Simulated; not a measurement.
**Au: energy landscapes**

The task, for Au: compute the harmonic modes and freeze in mode 4 at growing amplitude.

The COD cell was measured well above room temperature, so it is larger than a cold one.

Program: an electronic-structure code. Level of theory: DFT PBE, scalar-relativistic, plane waves, PAW. These are calculated values, not measurements.

## 1. Starting point

Symmetry: Fm-3m, No. 225, cubic system. The conventional cell has a = 4.091 Å, b = 4.091 Å, c = 4.091 Å, α = 90.00°, β = 90.00°, γ = 90.00°. Au (site symmetry m-3m) is surrounded by 12 Au at 2.89 Å.

As a file:

```xyz
2
Lattice="0.0000 -2.0455 -2.0455 0.0000 2.0455 -2.0455 4.0910 0.0000 0.0000" Properties=species:S:1:pos:R:3 pbc="T T T"
Au    2.0455    0.0000   -2.0455
Au    0.0000    0.0000    0.0000
```

No relaxation comes first: the listed cell is the starting point.

## 2. Zero of the scan

input.yaml reads:

```yaml
crystal:
  lattice:
    - [0.0, -2.0455, -2.0455]
    - [0.0, 2.0455, -2.0455]
    - [4.091, 0.0, 0.0]
  atoms:
    - { symbol: Au, position: [0.5, 0.5, 0.5] }
    - { symbol: Au, position: [0.0, 0.0, 0.0] }
basis:
  ecutwfc: 420
kpoints:
  mp_grid: { grid: [16, 16, 12] }
hamiltonian:
  xc: pbe
scf:
  occupations: { method: gaussian, width: 0.15 }
output:
  forces: true
  stress: true
  eigenvalues: true
```

Command:

```console
> dft run input.yaml --threads 2 --pin off --max-ram 5120MiB --backend cpu --events-out ev --progress --plain --runs-dir out
```

Log (excerpt; [...] marks lines left out):

```text
Warning: RAYON_NUM_THREADS=2 ignored (pool sized by the plan → 2); use --threads N
[...]
Pseudopotentials: kind: paw
Pseudopotential: Au, paw, valence charge 19, recommended cutoff 420 eV (normal), Au.paw
Functional definition: PBE
[...]
Crystal: 2 atoms, lattice volume = 34.234 Å³
Basis set: ecut = 420 eV, 673 PW (Γ), exchange–correlation on 40×40×60 points (8 copies of the dense FFT grid, shifted against one another)
Bands: 23, of which v1, the nominal top of the filled ones, is band 19 counted from 1 (18 counted from 0)
Symmetry: 32 space group operations
Space group: Fm-3m (ITA 225), of the structure as read, at distance tolerance 3.2e-5 Å
k-points: 315 of 3072
[...]
SCF iter   1: F=—  HF=-26298.618641 eV  |F-HF|=—  |Δ(HF+E_count)|=         —  Δρ=1.55e-3  dr2=1.30e-4  ethr=1.77e-3  ⟨swp⟩=4.4  Hψ=26610  notcnv=0
[...]
SCF iter   6: F=-26298.620121 eV  HF=-26298.620121 eV  |F-HF|=3.82e-10  |Δ(HF+E_count)|=   2.73e-9  Δρ=2.25e-6  dr2=5.66e-10  ethr=3.03e-11  ⟨swp⟩=2.5  Hψ=22456  notcnv=0
[...]
SCF converged after 6 iterations
Free energy (F): -26298.620121 eV
[...]
E sigma→0 (E₀):  -26298.617507 eV
Entropy (-TS):   -0.005229 eV (-2.615 meV/atom)
Fermi energy:    20.547038 eV
[...]
--- Forces (eV/Å), atoms counted from 1 ---
  atom   1  Au     0.00000000    -0.00000000     0.00000000
  atom   2  Au     0.00000000    -0.00000000     0.00000000
[...]
--- Stress (GPa, compression-positive) ---
        7.536126       0.000000       0.000000
        0.000000       7.993990      -0.000000
        0.000000       0.000000       7.993990
  P = ⅓ Tr σ = 7.8414 GPa (78.414 kbar)
--- Band table (eV; the first three rows and the last of 315) ---
  k-point 0: bands = ["-84.9085", "-84.8931", "-36.4673", "-36.3445", "-36.3445", "-36.2623", "-36.2613", "-36.2613", "10.7009", "13.4903", "13.8054", "15.8534", "15.8534", "15.8550", "17.3624", "17.3626", "18.5145", "18.8801", "18.8801", "21.5415", "26.2772", "30.5190", "30.5190"]
[...]
```

Wall time 3.1 s (2 threads of Intel Xeon 6975P-C (Granite Rapids), shared host); peak memory 0.5 GiB.

The cell is repeated 2 times, 2 atoms in all. Reference values: F = -26298.6201 eV; pressure 7.84 GPa; largest force 0.000 eV/Å; gap on the mesh none (metal).

## 3. Zone-centre phonons by finite displacements

Changes to input.yaml since step 2:

```diff
@@ -17,4 +17,8 @@
 output:
-  forces: true
-  stress: true
   eigenvalues: true
+phonons:
+  method: fd
+  supercell: [1, 1, 1]
+  amplitude: 0.02
+  eigenvectors: true
+  dielectric: false
```

Command:

```console
> dft run input.yaml --threads 2 --pin off --max-ram 5120MiB --backend cpu --events-out ev --progress --plain --runs-dir out
```

Log (excerpt; [...] marks lines left out):

```text
Warning: RAYON_NUM_THREADS=2 ignored (pool sized by the plan → 2); use --threads N
[...]
[... 3 set-up lines as earlier in the session ...]
[...]
Crystal: 2 atoms, lattice volume = 34.234 Å³
Basis set: ecut = 420 eV, 673 PW (Γ), exchange–correlation on 40×40×60 points (8 copies of the dense FFT grid, shifted against one another)
Bands: 23, of which v1, the nominal top of the filled ones, is band 19 counted from 1 (18 counted from 0)
[... 1 set-up line as earlier in the session ...]
k-points: 315 of 3072
[...]
SCF iter   1: F=—  HF=-26298.618641 eV  |F-HF|=—  |Δ(HF+E_count)|=         —  Δρ=1.55e-3  dr2=1.30e-4  ethr=1.77e-3  ⟨swp⟩=4.4  Hψ=26610  notcnv=0
[...]
Symmetry: 2 space group operations
[...]
E sigma→0 (E₀):  -26298.617507 eV
Entropy (-TS):   -0.005229 eV (-2.615 meV/atom)
Fermi energy:    20.547038 eV
[...]
--- Forces (eV/Å), atoms counted from 1 ---
  atom   1  Au     0.00000000     0.00000000     0.00000000
  atom   2  Au     0.00000000    -0.00000000    -0.00000000
[...]
--- Band table (eV; the first three rows and the last of 315) ---
[... band rows left out ...]
[...]
--- Phonons: 1 displaced member + reference (amplitude 0.02 Å, Σ member SCF iterations 7) ---
  symmetry images taken by strict's conditions (phonons.symmetry_images: auto; settled by no image being taken that strict refuses)
  ASR residual: 2.043e-6 → 0.000e0 eV/Å²; symmetrization residual: 1.776e-15 eV/Å²
  largest component of a force at the reference: 3.2e-30 eV/Å
  ASR residual per site (eV/Å²): 2.04e-6 2.04e-6
  Γ frequencies (cm⁻¹): 0.00 0.00 0.00 90.52 90.52 154.26
  density of states and harmonic sums: on the 21×21×15 q-mesh, interpolated from the force constants of a 1×1×1 supercell (no non-analytic term)
  largest difference from the sums on the solved wave vectors: F 6.83e-1 eV, S 9.42e-4 and C_V 2.58e-4 eV/K
[...]
```

Wall time 18 s (2 threads of Intel Xeon 6975P-C (Granite Rapids), shared host); peak memory 0.95 GiB.

The modes, lowest first (cm⁻¹, without the LO–TO term): 1: 0, 2: 0, 3: 0, 4: 91, 5: 91, 6: 154. The cell doubles the primitive one, so its zone centre also holds the primitive cell's point q = (0, 1/2, 1/2). Three modes near zero are the rigid translations.

## 4. Setting up freezing in a mode

Mode 4 of the phonon run on this cell, counted from the lowest, is frozen in: each atom moves by x times its row below, so x is the largest displacement.

```
atom     ux      uy      uz
 Au1  0.000   0.707   0.707
 Au2  0.000  -0.707  -0.707
```

## 5. x = -0.200 Å

input.yaml reads:

```yaml
crystal:
  lattice:
    - [0.0, -2.0455, -2.0455]
    - [0.0, 2.0455, -2.0455]
    - [4.091, 0.0, 0.0]
  atoms:
    - { symbol: Au, position: [0.5691377933, 0.5, 0.5] }
    - { symbol: Au, position: [-0.0691377933, 0.0, 0.0] }
basis:
  ecutwfc: 420
kpoints:
  mp_grid: { grid: [16, 16, 12] }
hamiltonian:
  xc: pbe
scf:
  occupations: { method: gaussian, width: 0.15 }
output:
  forces: true
  stress: true
  eigenvalues: true
```

Command:

```console
> dft run input.yaml --threads 2 --pin off --max-ram 5120MiB --backend cpu --events-out ev --progress --plain --runs-dir out
```

Log (excerpt; [...] marks lines left out):

```text
Warning: RAYON_NUM_THREADS=2 ignored (pool sized by the plan → 2); use --threads N
[...]
[... 3 set-up lines as earlier in the session ...]
[...]
Crystal: 2 atoms, lattice volume = 34.234 Å³
Basis set: ecut = 420 eV, 673 PW (Γ), exchange–correlation on 40×40×60 points (8 copies of the dense FFT grid, shifted against one another)
Bands: 23, of which v1, the nominal top of the filled ones, is band 19 counted from 1 (18 counted from 0)
Symmetry: 8 space group operations
Space group: Pmmn (ITA 59), of the structure as read, at distance tolerance 3.2e-5 Å
k-points: 567 of 3072
[...]
SCF iter   1: F=—  HF=-26298.397633 eV  |F-HF|=—  |Δ(HF+E_count)|=         —  Δρ=2.28e-3  dr2=4.55e-4  ethr=1.77e-3  ⟨swp⟩=4.5  Hψ=48239  notcnv=0
[...]
SCF iter   6: F=-26298.399337 eV  HF=-26298.399337 eV  |F-HF|=1.27e-10  |Δ(HF+E_count)|=   1.69e-9  Δρ=2.11e-6  dr2=9.88e-10  ethr=6.66e-11  ⟨swp⟩=2.4  Hψ=43877  notcnv=0
[...]
SCF converged after 6 iterations
Free energy (F): -26298.399337 eV
[...]
E sigma→0 (E₀):  -26298.396146 eV
Entropy (-TS):   -0.006382 eV (-3.191 meV/atom)
Fermi energy:    20.545862 eV
[...]
--- Forces (eV/Å), atoms counted from 1 ---
  atom   1  Au     0.00000000     0.72797742     0.72797742
  atom   2  Au     0.00000000    -0.72797742    -0.72797742
[...]
--- Stress (GPa, compression-positive) ---
       19.118314       0.000000       0.000000
        0.000000      10.432230      -4.131965
        0.000000      -4.131965      10.432230
  P = ⅓ Tr σ = 13.3276 GPa (133.276 kbar)
--- Band table (eV; the first three rows and the last of 567) ---
  k-point 0: bands = ["-84.9386", "-84.9158", "-36.5528", "-36.3918", "-36.3486", "-36.2874", "-36.2760", "-36.2713", "10.6875", "13.3727", "13.9867", "15.4863", "15.5436", "16.2094", "17.2242", "17.5040", "18.2498", "18.2961", "19.1169", "21.5957", "26.3348", "30.5617", "31.6895"]
[...]
```

Wall time 6.3 s (2 threads of Intel Xeon 6975P-C (Granite Rapids), shared host); peak memory 0.63 GiB.

## 6. At x = 0.150 Å

Changes to input.yaml since step 5:

```diff
@@ -6,4 +6,4 @@
   atoms:
-    - { symbol: Au, position: [0.5691377933, 0.5, 0.5] }
-    - { symbol: Au, position: [-0.0691377933, 0.0, 0.0] }
+    - { symbol: Au, position: [0.448146655, 0.5, 0.5] }
+    - { symbol: Au, position: [0.051853345, 0.0, 0.0] }
 basis:
```

Command:

```console
> dft run input.yaml --threads 2 --pin off --max-ram 5120MiB --backend cpu --events-out ev --progress --plain --runs-dir out
```

Log (excerpt; [...] marks lines left out):

```text
Warning: RAYON_NUM_THREADS=2 ignored (pool sized by the plan → 2); use --threads N
[...]
[... 3 set-up lines as earlier in the session ...]
[...]
Crystal: 2 atoms, lattice volume = 34.234 Å³
Basis set: ecut = 420 eV, 673 PW (Γ), exchange–correlation on 40×40×60 points (8 copies of the dense FFT grid, shifted against one another)
Bands: 23, of which v1, the nominal top of the filled ones, is band 19 counted from 1 (18 counted from 0)
[... 2 set-up lines as earlier in the session ...]
k-points: 567 of 3072
[...]
SCF iter   1: F=—  HF=-26298.490571 eV  |F-HF|=—  |Δ(HF+E_count)|=         —  Δρ=2.01e-3  dr2=3.14e-4  ethr=1.77e-3  ⟨swp⟩=4.5  Hψ=48176  notcnv=0
[...]
SCF iter   6: F=-26298.492167 eV  HF=-26298.492167 eV  |F-HF|=1.46e-10  |Δ(HF+E_count)|=   3.34e-9  Δρ=2.19e-6  dr2=1.06e-9  ethr=4.96e-11  ⟨swp⟩=2.3  Hψ=43757  notcnv=0
[...]
SCF converged after 6 iterations
Free energy (F): -26298.492167 eV
[...]
E sigma→0 (E₀):  -26298.488919 eV
Entropy (-TS):   -0.006496 eV (-3.248 meV/atom)
Fermi energy:    20.556485 eV
[...]
--- Forces (eV/Å), atoms counted from 1 ---
  atom   1  Au     0.00000000    -0.57956864    -0.57956864
  atom   2  Au     0.00000000     0.57956864     0.57956864
[...]
--- Stress (GPa, compression-positive) ---
       14.284815       0.000000       0.000000
        0.000000       9.353100      -2.507453
        0.000000      -2.507453       9.353100
  P = ⅓ Tr σ = 10.9970 GPa (109.970 kbar)
--- Band table (eV; the first three rows and the last of 567) ---
  k-point 0: bands = ["-84.9259", "-84.9063", "-36.5158", "-36.3709", "-36.3487", "-36.2777", "-36.2690", "-36.2671", "10.6942", "13.4365", "13.8918", "15.6424", "15.6877", "16.0527", "17.2637", "17.4417", "18.3886", "18.5113", "19.0158", "21.5735", "26.3073", "30.5438", "31.1947"]
[...]
```

Wall time 5.7 s (2 threads of Intel Xeon 6975P-C (Granite Rapids), shared host); peak memory 0.63 GiB.

(Continued in part 2 of 2.)
